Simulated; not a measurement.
**AlCo (Pm-3m): relaxation of cell and ions, by script**

Aim: a relaxation of cell and ions, for AlCo (Pm-3m), run from a script.

Computed with an electronic-structure code through its Python package. Level of theory: DFT PBE, plane waves, PAW.

### Step 1. The system

Symmetry: Pm-3m, No. 221, cubic system. Conventional cell: a = 2.819 Å, b = 2.819 Å, c = 2.819 Å, α = 90.00°, β = 90.00°, γ = 90.00°. Al (site symmetry m-3m) has 8 Co at 2.44 Å in its first shell of neighbours. Co (site symmetry m-3m) is surrounded by 8 Al at 2.44 Å.

The script holds or builds the structure itself.

### Step 2. The script

Contents of alco_vcrelax.py:

```python
import json
import warnings

import dft
from ase import Atoms
from ase.data import atomic_numbers
from ase.neighborlist import neighbor_list
import numpy as np
from pymatgen.core import Structure
import spglib

def edges_and_angles(cell):
    cell = np.asarray(cell)
    a, b, c = np.linalg.norm(cell, axis=1)
    cosines = cell[1] @ cell[2] / (b * c), cell[0] @ cell[2] / (a * c), cell[0] @ cell[1] / (a * b)
    return (a, b, c, *np.degrees(np.arccos(cosines)))

warnings.simplefilter('ignore', dft.DeckWarning)

system = (
    dft.Lattice.from_parameters(2.819403, 2.819403, 2.819403, alpha=90.0, beta=90.0, gamma=90.0)
    .atom('Al', [0.0, 0.0, 0.0])
    .atom('Co', [0.5, 0.5, 0.5])
    .moments(Co=2.5)
)

calculation = (
    system.calculation()
    .functional(dft.Functional.PBE)
    .basis(510)
    .kpoints(mesh=(14, 14, 14))
    .occupations('fermi_dirac', width=0.1)
    .spin(dft.SpinTreatment.COLLINEAR)
    .scf(tolerance=1e-10)
    .relax(fix_cell=['angles'])
    .band_table()
)
outcome = calculation.run(events_out='alco.ndjson')
with open('alco.ndjson') as stream:
    events = [json.loads(line) for line in stream]
steps = [e['data'] for e in events if e['event'] == 'relax_step']
rep = outcome.report
print('step   energy (eV)     max comp. (eV/A)   P (GPa)  SCF')
for s in steps:
    print(f'{s["step"]:4d} {s["lagrangian_ev"]:15.5f} {s["allowed_force_max_ev_ang"]:12.4f} {s["pressure_gpa"]:10.3f} {s["n_scf"]:5d}')

first, last = steps[0], steps[-1]
symbols = [site.symbol for site in outcome.lattice.sites]
print(f'energy gained {first["lagrangian_ev"] - last["lagrangian_ev"]:.4f} eV in {len(steps) - 1} steps')
for label, vectors in (('before', first['cell_ang']), ('after', outcome.lattice.cell_ang)):
    print(label, 'a b c (A) {:.4f} {:.4f} {:.4f}  angles {:.2f} {:.2f} {:.2f}'.format(*edges_and_angles(vectors)), f' V = {abs(np.linalg.det(vectors)):.3f} A^3')
print('final stress xx yy zz (GPa, compression positive):', np.round(np.diag(rep['stress_gpa']), 3) + 0.0)

fractions = [site.position_frac for site in outcome.lattice.sites]
numbers = [atomic_numbers[s] for s in symbols]
for tolerance in (1e-3, 1e-2, 1e-1):
    print(f'space group at {tolerance} A:', spglib.get_spacegroup((outcome.lattice.cell_ang, fractions, numbers), symprec=tolerance))

final = Atoms(symbols, positions=last['positions_ang'], cell=outcome.lattice.cell_ang, pbc=True)
i, j, d = neighbor_list('ijd', final, 4.5)
print('neighbours within 1.15 times the shortest distance of each atom (A)')
for atom in range(len(final)):
    near = [m for m in np.argsort(d) if i[m] == atom]
    shell = [m for m in near if d[m] < 1.15 * d[near[0]]]
    print(f'{symbols[atom]}{atom} ({len(shell)}):', ', '.join(f'{symbols[j[m]]} {d[m]:.3f}' for m in shell))

energy = rep['free_energy_ev']
print('F of the AlCo cell: {:.6f} eV = {:.6f} Ry = {:.6f} Ha'.format(energy, energy / 13.605693, energy / 27.211386))
print('Fermi level {:.4f} eV, {} k-points, {} symmetry operations'.format(rep['fermi_energy_ev'], rep['n_kpoints'], rep['n_symmetry_ops']))

final = Structure(outcome.lattice.cell_ang, [s.symbol for s in outcome.lattice.sites], [s.position_frac for s in outcome.lattice.sites])
print(final.to(fmt='poscar'))

edges = rep.get('band_edges_ev')
if edges:
    print(f'band edges on the mesh: {edges[0]:.3f} and {edges[1]:.3f} eV, gap {edges[1] - edges[0]:.3f} eV')
else:
    print('no band edges reported (a metal, or a gap too narrow for this smearing); Fermi level', round(rep['fermi_energy_ev'], 3), 'eV')
```

### Step 3. The calls as engine input

The package turns the script's settings into the engine's input:

```yaml
crystal:
  lattice:
    a: 2.819403
    b: 2.819403
    c: 2.819403
    alpha: 90.0
    beta: 90.0
    gamma: 90.0
  atoms:
    - { symbol: Al, position: [0.0, 0.0, 0.0] }
    - { symbol: Co, position: [0.5, 0.5, 0.5] }
basis:
  ecutwfc: 510.0
kpoints:
  mp_grid:
    grid: [14, 14, 14]
hamiltonian:
  xc: pbe
magnetization:
  spin_polarized: true
  per_species:
    Co: 2.5
scf:
  convergence:
    dr2_threshold: 1.0e-10
  occupations:
    method: fermi_dirac
    width: 0.1
relax:
  cell:
    fix: [angles]
output:
  eigenvalues: true
```

### Step 4. Launch

The run is started by

```sh
$ python alco_vcrelax.py
```

Output:

```text
RunWarning: the starting moments were not kept: the SCF closed with an absolute magnetisation of 2.9e-7 μB, where they sum to 2.5 μB in size (1 site). That is at most 0.1 of that sum. Measured as dr2_m measures the in/out step, that magnetisation stands [...]
step   energy (eV)     max comp. (eV/A)   P (GPa)  SCF
   1     -5664.83894       0.0000      6.796    15
   2     -5664.85201       0.0000      2.958    11
   3     -5664.85526       0.0000      0.159    11
   4     -5664.85526       0.0000      0.004     9
   5     -5664.85550       0.0000      0.012     8
energy gained 0.0166 eV in 4 steps
before a b c (A) 2.8194 2.8194 2.8194  angles 90.00 90.00 90.00  V = 22.412 A^3
after a b c (A) 2.8527 2.8527 2.8527  angles 90.00 90.00 90.00  V = 23.215 A^3
final stress xx yy zz (GPa, compression positive): [0.012 0.012 0.012]
space group at 0.001 A: Pm-3m (221)
space group at 0.01 A: Pm-3m (221)
space group at 0.1 A: Pm-3m (221)
neighbours within 1.15 times the shortest distance of each atom (A)
Al0 (8): Co 2.471, Co 2.471, Co 2.471, Co 2.471, Co 2.471, Co 2.471, Co 2.471, Co 2.471
Co1 (8): Al 2.471, Al 2.471, Al 2.471, Al 2.471, Al 2.471, Al 2.471, Al 2.471, Al 2.471
F of the AlCo cell: -5664.855499 eV = -416.359203 Ry = -208.179602 Ha
Fermi level 14.3932 eV, 120 k-points, 48 symmetry operations
Al1 Co1
1.0
   2.8527199809890669   -0.0000000000000000   -0.0000000000000000
   0.0000000000000002    2.8527199809890669   -0.0000000000000000
   0.0000000000000002    0.0000000000000002    2.8527199809890669
Al Co
1 1
direct
   0.0000000000000000    0.0000000000000000   -0.0000000000000000 Al
   0.4999999999999998    0.4999999999999999    0.4999999999999999 Co

no band edges reported (a metal, or a gap too narrow for this smearing); Fermi level 14.393 eV
```

(Warnings from the package without file and line, shortened, repeats left out.)

It took 53 s on 1 thread of Arm Neoverse V1, shared host; peak memory 0.51 GiB.

### Step 5. What the engine kept of the run

From the engine's report, whether the script printed it or not:

```csv
item,value
SCF cycles in all,54
k-points solved,120
plane waves,619
bands,16
valence electrons,20
free energy (eV),-5664.85550
Fermi level (eV),14.393
pressure (GPa; positive when compressed),0.01
```

### Step 6. The relaxation, step by step

The steps of the relaxation:

```
step  E - E(step 1) (eV/cell)  largest force component (eV/Å)  pressure (GPa)  volume (Å³)
   1                   0.0000                          0.0000            6.80        22.41
   2                  -0.0131                          0.0000            2.96        22.85
   3                  -0.0163                          0.0000            0.16        23.20
   4                  -0.0163                          0.0000            0.00        23.22
   5                  -0.0166                          0.0000            0.01        23.22
```

Step 1 is the start. Step 5 repeats the geometry before it on a plane-wave basis chosen anew for that cell, so its energy need not be comparable with the rows above.

|  | before | after | change |
| --- | --- | --- | --- |
| a (Å) | 2.819 | 2.853 | +1.2 % |
| b (Å) | 2.819 | 2.853 | +1.2 % |
| c (Å) | 2.819 | 2.853 | +1.2 % |
| volume (Å³/atom) | 11.21 | 11.61 | +3.6 % |
| shortest distance (Å) | 2.442 | 2.471 | +1.2 % |
| space group (0.01 Å) | Pm-3m | Pm-3m | same |

The run keeps the 48 symmetry operations of the start, so it could not have lowered the symmetry.

### Step 7. Results

```
                                         quantity                                                                      value
                                      free energy                                         -5664.8555 eV (-2832.4277 eV/atom)
                           moment, net / absolute                                                    0.00 / 0.00 μB per cell
                          moves of the relaxation                                                                          3
energy gained (ahead of the last change of basis)                                                               8.2 meV/atom
                     last largest force component                                                                0.0000 eV/Å
                        relaxed conventional cell  a = 2.853 Å, b = 2.853 Å, c = 2.853 Å, α = 90.00°, β = 90.00°, γ = 90.00°
                           space group at the end                                                                      Pm-3m
```

In words: The volume grew by 3.6 % over 3 moves, and the space group stayed Pm-3m. The starting moments died away: the state reached is non-magnetic. Notes:
- The SCF didn't keep the moments it started from (some shrank, vanished or turned); what is printed is the state reached.
- Forces vanish by symmetry, so the ions can't move, and the end may be a saddle.
- Only differences from the Fermi energy are physical; the zero of the scale is a convention.
- Energies along a relaxation are free energies. Rows at an unchanged volume are solved on a plane-wave basis chosen afresh for that cell, so the energy jumps there and such rows are no steps of the walk.
- This cell is a computed structure, which may not be the phase found in nature.
- The script silences the warnings on its input, which a real study should read. The starting moments were not kept in at least one run, so it stands on a weaker or other magnetic state than the one typed.
